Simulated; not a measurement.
# SiGeHO (sextet): correlated methods under varied settings

What do other methods and options give for SiGeHO (sextet) at this geometry, and how long do they take?

Program: an electronic-structure code, Gaussian basis. Level of theory: the settings change from run to run. These are calculated values, not measurements.

24 further runs of the same task are left out: 10 that didn't finish, 14 set aside as unsound or not needed.

## (1) What is computed

The geometry is a PBE0/def2-TZVP stationary point (not a proven minimum) of the parent state, kept for this charge and spin. No spin-orbit coupling is included. The filled d shell of Ge may be among the frozen orbitals whatever the setting's name suggests; the logs give the count.

4 atoms, charge 0, spin multiplicity 6.

Atoms are counted from 1 here; the program's logs count them from 0.

Bond lengths: O1–Ge2 1.665 Å, Ge2–Si3 2.359 Å, Ge2–H4 1.549 Å. Angles: O1–Ge2–Si3 126.7°, O1–Ge2–H4 116.5°, Si3–Ge2–H4 116.8°.

## (2) HF/cc-pVDZ

Input file in.yaml:

```yaml
crystal:
  periodic: [false, false, false]
  atoms:
    - {symbol: O, position_ang: [0.000000, -0.840051, 1.630592]}
    - {symbol: Ge, position_ang: [0.000000, 0.254500, 0.376244]}
    - {symbol: Si, position_ang: [0.000000, -0.242609, -1.929541]}
    - {symbol: H, position_ang: [0.000000, 1.753269, 0.767147]}
basis:
  gaussian: {orbitals: cc-pVDZ}
magnetization: {spin_polarized: false, initial_magnetization: 5}
hamiltonian: {xc: hf}
output: {forces: true, orbitals: {seedname: orbitals}}
```

The run is started by

```console
$ dft run in.yaml --threads 1 --pin off --events-out ev --progress --plain --max-ram 2393MiB
```

The log of the run:

```text
Functional definition: HF
  name "HF"
  cite "Fock, Z. Phys. 61, 126 (1930) doi:10.1007/BF01340294"
  parent pbe
  exchange = exact_x
  correlation = 0
685 factors; integrals over basis functions are off by at most 9.5e-4 eV
mean field evaluation 1: about -66377.7712 eV, gradient 2.4e1 eV
mean field evaluation 2: about -66377.8002 eV, gradient 2.4e1 eV
mean field evaluation 4: about -66381.7396 eV, gradient 4.5e0 eV
mean field evaluation 8: about -66382.2489 eV, gradient 8.4e-1 eV
mean field evaluation 16: about -66382.2998 eV, gradient 3.2e-5 eV
mean field evaluation 32: about -66382.2373 eV, gradient 1.6e-1 eV
mean field evaluation 64: about -66381.2377 eV, gradient 5.6e0 eV
mean field evaluation 96: about -66382.1486 eV, gradient 2.6e-1 eV
mean field evaluation 128: about -66382.2270 eV, gradient 8.3e-1 eV
mean field evaluation 160: about -66374.6902 eV, gradient 8.5e0 eV
mean field evaluation 192: about -66380.2715 eV, gradient 5.2e-1 eV
mean field -66382.29983808 eV, -2439.5045235107 hartree, gradient 5.2e-6 eV, S^2 8.750000; 9 other end points of the search recorded, 0 dependent functions left out
the calculation of the forces begins
reference -66382.29983808 eV, -2439.5045235107 hartree; 30, 25 occupied and 34, 39 virtual orbitals, 685 factors
Total energy: -66382.29983808 eV, -2439.5045235107 hartree
Atom 0 at     0.000000    -0.840051     1.630592 Å, force     0.000000    -3.666821     4.032766 eV/Å
Atom 1 at     0.000000     0.254500     0.376244 Å, force    -0.000000     4.764824    -3.830525 eV/Å
Atom 2 at     0.000000    -0.242609    -1.929541 Å, force    -0.000000    -0.376843    -0.353090 eV/Å
Atom 3 at     0.000000     1.753269     0.767147 Å, force    -0.000000    -0.721161     0.150849 eV/Å
Dipole moment:     0.000000     0.155580    -0.292468 e Å
```

Run time: 6 s. Hardware: 1 thread of Arm Neoverse V1, shared host.

## (3) HF/cc-pVDZ

in.yaml, as its differences from that of step 2:

```diff
@@ -11,2 +11,2 @@
 hamiltonian: {xc: hf}
-output: {forces: true, orbitals: {seedname: orbitals}}
+output: {orbitals: {seedname: orbitals}}
```

The command is unchanged.

The log of the run (excerpt; [...] marks lines left out):

```text
Functional definition: HF
  name "HF"
  cite "Fock, Z. Phys. 61, 126 (1930) doi:10.1007/BF01340294"
  parent pbe
[...]
685 factors; integrals over basis functions are off by at most 9.5e-4 eV
[...]
mean field -66382.29983808 eV, -2439.5045235107 hartree, gradient 5.2e-6 eV, S^2 8.750000; 9 other end points of the search recorded, 0 dependent functions left out
reference -66382.29983808 eV, -2439.5045235107 hartree; 30, 25 occupied and 34, 39 virtual orbitals, 685 factors
Total energy: -66382.29983808 eV, -2439.5045235107 hartree
```

Run time: 5.5 s. Hardware: 1 thread of Arm Neoverse V1, shared host.

## (4) BCCD on ROHF/6-31G

in.yaml, as its differences from that of step 3:

```diff
@@ -8,5 +8,6 @@
 basis:
-  gaussian: {orbitals: cc-pVDZ}
+  gaussian: {orbitals: 6-31G, point_charges: [{charge: -0.50, position_ang: [4.771, -0.494, 0.339]}]}
 magnetization: {spin_polarized: false, initial_magnetization: 5}
-hamiltonian: {xc: hf}
-output: {orbitals: {seedname: orbitals}}
+correlation: {method: bccd, electrons: outside_noble_gas}
+scf: {omitted_lower_state_checks: [cluster_reference]}
+output: {forces: true}
```

Launched as before.

The log of the run (excerpt; [...] marks lines left out):

```text
Functional definition: HF
  name "HF"
  cite "Fock, Z. Phys. 61, 126 (1930) doi:10.1007/BF01340294"
  parent pbe
[...]
500 factors; integrals over basis functions are off by at most 4.0e-4 eV
[...]
mean field -66372.43982685 eV, -2439.1421747811 hartree, gradient 1.7e-6 eV, S^2 8.750000; 9 other end points of the search recorded, 0 dependent functions left out
20 core orbitals not correlated: weight in the atoms' cores, before any rotation towards them, 0.962 or more for the frozen orbitals, at most 0.036 for the correlated occupied ones
reference -66372.43982685 eV, -2439.1421747811 hartree; 10, 5 occupied and 23, 28 virtual orbitals, 500 factors
second order -3.83656981 eV of doubles, -0.06543767 eV of singles
cycle   1  -4.29753129 eV  change   -3.9e-1 eV  update   8.1e-2
[...]
cycle   9  -4.59452678 eV  change  -2.6e-11 eV  update   3.4e-8
[...]
Total energy: -66377.03435363 eV, -2439.3110205260 hartree
Atom 0 at     0.000000    -0.840051     1.630592 Å, force     0.141465    -4.625284     5.188704 eV/Å
Atom 1 at     0.000000     0.254500     0.376244 Å, force    -0.456632     5.197798    -4.353547 eV/Å
Atom 2 at     0.000000    -0.242609    -1.929541 Å, force     0.144347    -0.475910    -1.074463 eV/Å
Atom 3 at     0.000000     1.753269     0.767147 Å, force     0.181971    -0.108023     0.256878 eV/Å
Dipole moment:     0.136196     0.229671    -0.366844 e Å
Checks for a lower state left out: cluster_reference
```

Run time: 13 s. Hardware: 1 thread of Arm Neoverse V1, shared host.

From the report: correlation -4.5945 eV; largest double amplitude 0.06.

## (5) CCSD on ROHF/cc-pVDZ

Input file in.yaml:

```yaml
crystal:
  periodic: [false, false, false]
  atoms:
    - {symbol: O, position_ang: [0.000000, -0.840051, 1.630592]}
    - {symbol: Ge, position_ang: [0.000000, 0.254500, 0.376244]}
    - {symbol: Si, position_ang: [0.000000, -0.242609, -1.929541]}
    - {symbol: H, position_ang: [0.000000, 1.753269, 0.767147]}
basis:
  gaussian: {orbitals: cc-pVDZ}
magnetization: {spin_polarized: false, initial_magnetization: 5}
correlation: {method: ccsd, electrons: outside_noble_gas}
scf: {lower_state_search: full}
```

The command is unchanged.

The log of the run (excerpt; [...] marks lines left out):

```text
Functional definition: HF
  name "HF"
  cite "Fock, Z. Phys. 61, 126 (1930) doi:10.1007/BF01340294"
  parent pbe
[...]
685 factors; integrals over basis functions are off by at most 9.5e-4 eV
[...]
mean field -66382.29983808 eV, -2439.5045235107 hartree, gradient 1.9e-6 eV, S^2 8.750000; 20 other end points of the search recorded, 0 dependent functions left out
[...]
determinant -66382.29983808 eV, -2439.5045235107 hartree, with singles and doubles -66390.48267847 eV, -2439.8052373483 hartree
determinant -66382.15222748 eV, -2439.4990989212 hartree, with singles and doubles -66390.31249241 eV, -2439.7989831259 hartree
determinant -66380.29556515 eV, -2439.4308678389 hartree, with singles and doubles -66388.88881585 eV, -2439.7466639775 hartree
determinant -66379.94420484 eV, -2439.4179555858 hartree, with singles and doubles -66388.50588485 eV, -2439.7325915226 hartree
determinant -66382.29983808 eV, -2439.5045235107 hartree, with singles and doubles -66390.48616135 eV, -2439.8053653417 hartree
determinant -66382.15222748 eV, -2439.4990989212 hartree, with singles and doubles -66390.31515951 eV, -2439.7990811401 hartree
20 core orbitals not correlated: weight in the atoms' cores, before any rotation towards them, 0.976 or more for the frozen orbitals, at most 0.023 for the correlated occupied ones
reference -66382.29983808 eV, -2439.5045235107 hartree; 10, 5 occupied and 34, 39 virtual orbitals, 685 factors
second order -6.98849664 eV of doubles, -0.14137780 eV of singles
cycle   1  -8.18632386 eV  change   -6.0e-7 eV  update   1.9e-6
Total energy: -66390.48616195 eV, -2439.8053653638 hartree
```

Run time: 32 s. Hardware: 1 thread of Arm Neoverse V1, shared host.

From the report: correlation -8.1863 eV; T1 0.032; largest double amplitude 0.05.

## (6) CCSD on UHF/cc-pVDZ

Input file in.yaml:

```yaml
crystal:
  periodic: [false, false, false]
  atoms:
    - {symbol: O, position_ang: [0.000000, -0.840051, 1.630592]}
    - {symbol: Ge, position_ang: [0.000000, 0.254500, 0.376244]}
    - {symbol: Si, position_ang: [0.000000, -0.242609, -1.929541]}
    - {symbol: H, position_ang: [0.000000, 1.753269, 0.767147]}
basis:
  gaussian: {orbitals: cc-pVDZ, fitting: {mean_field: def2-universal-jkfit}}
magnetization: {spin_polarized: true, initial_magnetization: 5}
correlation: {method: ccsd, electrons: valence, diis_vectors: 1}
output: {forces: true}
```

Launched as before.

The log of the run (excerpt; [...] marks lines left out):

```text
Functional definition: HF
  name "HF"
  cite "Fock, Z. Phys. 61, 126 (1930) doi:10.1007/BF01340294"
  parent pbe
[...]
489 factors; integrals over basis functions are off by at most 3.7e-1 eV
[...]
mean field -66382.53088342 eV, -2439.5130142703 hartree, gradient 2.3e-6 eV, S^2 8.771859; 15 other end points of the search recorded, 0 dependent functions left out
determinant -66382.53088342 eV, -2439.5130142703 hartree, with singles and doubles -66391.00656289 eV, -2439.8244897455 hartree
determinant -66382.39091182 eV, -2439.5078704089 hartree, with singles and doubles -66390.83088311 eV, -2439.8180336329 hartree
determinant -66380.53940875 eV, -2439.4398289260 hartree, with singles and doubles -66389.40551243 eV, -2439.7656522267 hartree
determinant -66380.15402943 eV, -2439.4256664970 hartree, with singles and doubles -66389.01449819 eV, -2439.7512827183 hartree
[...]
15 core orbitals not correlated: weight in the atoms' cores, before any rotation towards them, 1.000 or more for the frozen orbitals, at most 0.000 for the correlated occupied ones
reference -66382.53088342 eV, -2439.5130142703 hartree; 15, 10 occupied and 34, 39 virtual orbitals, 489 factors
second order -7.40218495 eV of doubles, -0.00000000 eV of singles
cycle   1  -8.47992161 eV  change    6.9e-7 eV  update   2.1e-6
[...]
cycle  14  -8.47992259 eV  change   -5.2e-9 eV  update   6.4e-8
[...]
Total energy: -66391.01080602 eV, -2439.8246456777 hartree
Atom 0 at     0.000000    -0.840051     1.630592 Å, force    -0.000000    -3.876507     4.335985 eV/Å
Atom 1 at     0.000000     0.254500     0.376244 Å, force     0.000000     4.726056    -3.794512 eV/Å
Atom 2 at     0.000000    -0.242609    -1.929541 Å, force     0.000000    -0.383199    -0.699586 eV/Å
Atom 3 at     0.000000     1.753269     0.767147 Å, force     0.000000    -0.466351     0.158113 eV/Å
Dipole moment:     0.000000     0.148935    -0.172951 e Å
```

It took 43 s on 1 thread of Arm Neoverse V1, shared host.

From the report: ⟨S²⟩ of the determinant 8.772 (pure sextet: 8.75); correlation -8.4799 eV; T1 0.022; largest double amplitude 0.05.

## (7) All runs side by side

Where basis and cores are those of an earlier UCCSDT(Q)/cc-pVDZ run (-66390.7749 eV), and the state is the same kind, the miss against it is given.

| level | correlated | functions | energy (eV) | from UCCSDT(Q) (meV) | time |
| --- | --- | --- | --- | --- | --- |
| HF/cc-pVDZ |  | 64 | -66382.2998 | 8475.1 | 6 s |
| HF/cc-pVDZ |  | 64 | -66382.2998 | 8475.1 | 5.5 s |
| BCCD on ROHF/6-31G (beside a point charge) | outside noble gas | 53 | -66377.0344 |  | 13 s |
| CCSD on ROHF/cc-pVDZ | outside noble gas | 64 | -66390.4862 | 288.8 | 32 s |
| CCSD on UHF/cc-pVDZ | valence | 64 | -66391.0108 |  | 43 s |

## (8) Summary of results

```
quantity                      value
    runs                          5
quickest          HF/cc-pVDZ, 5.5 s
 slowest  CCSD on UHF/cc-pVDZ, 43 s
```

Total energies in different bases, with other cores or another treatment of relativity can't be set against each other. CCSD on UHF/cc-pVDZ took 8 times as long as HF/cc-pVDZ; the jobs differ in more than the method. Hartree-Fock, CASSCF and CASCI lack dynamic correlation by design.
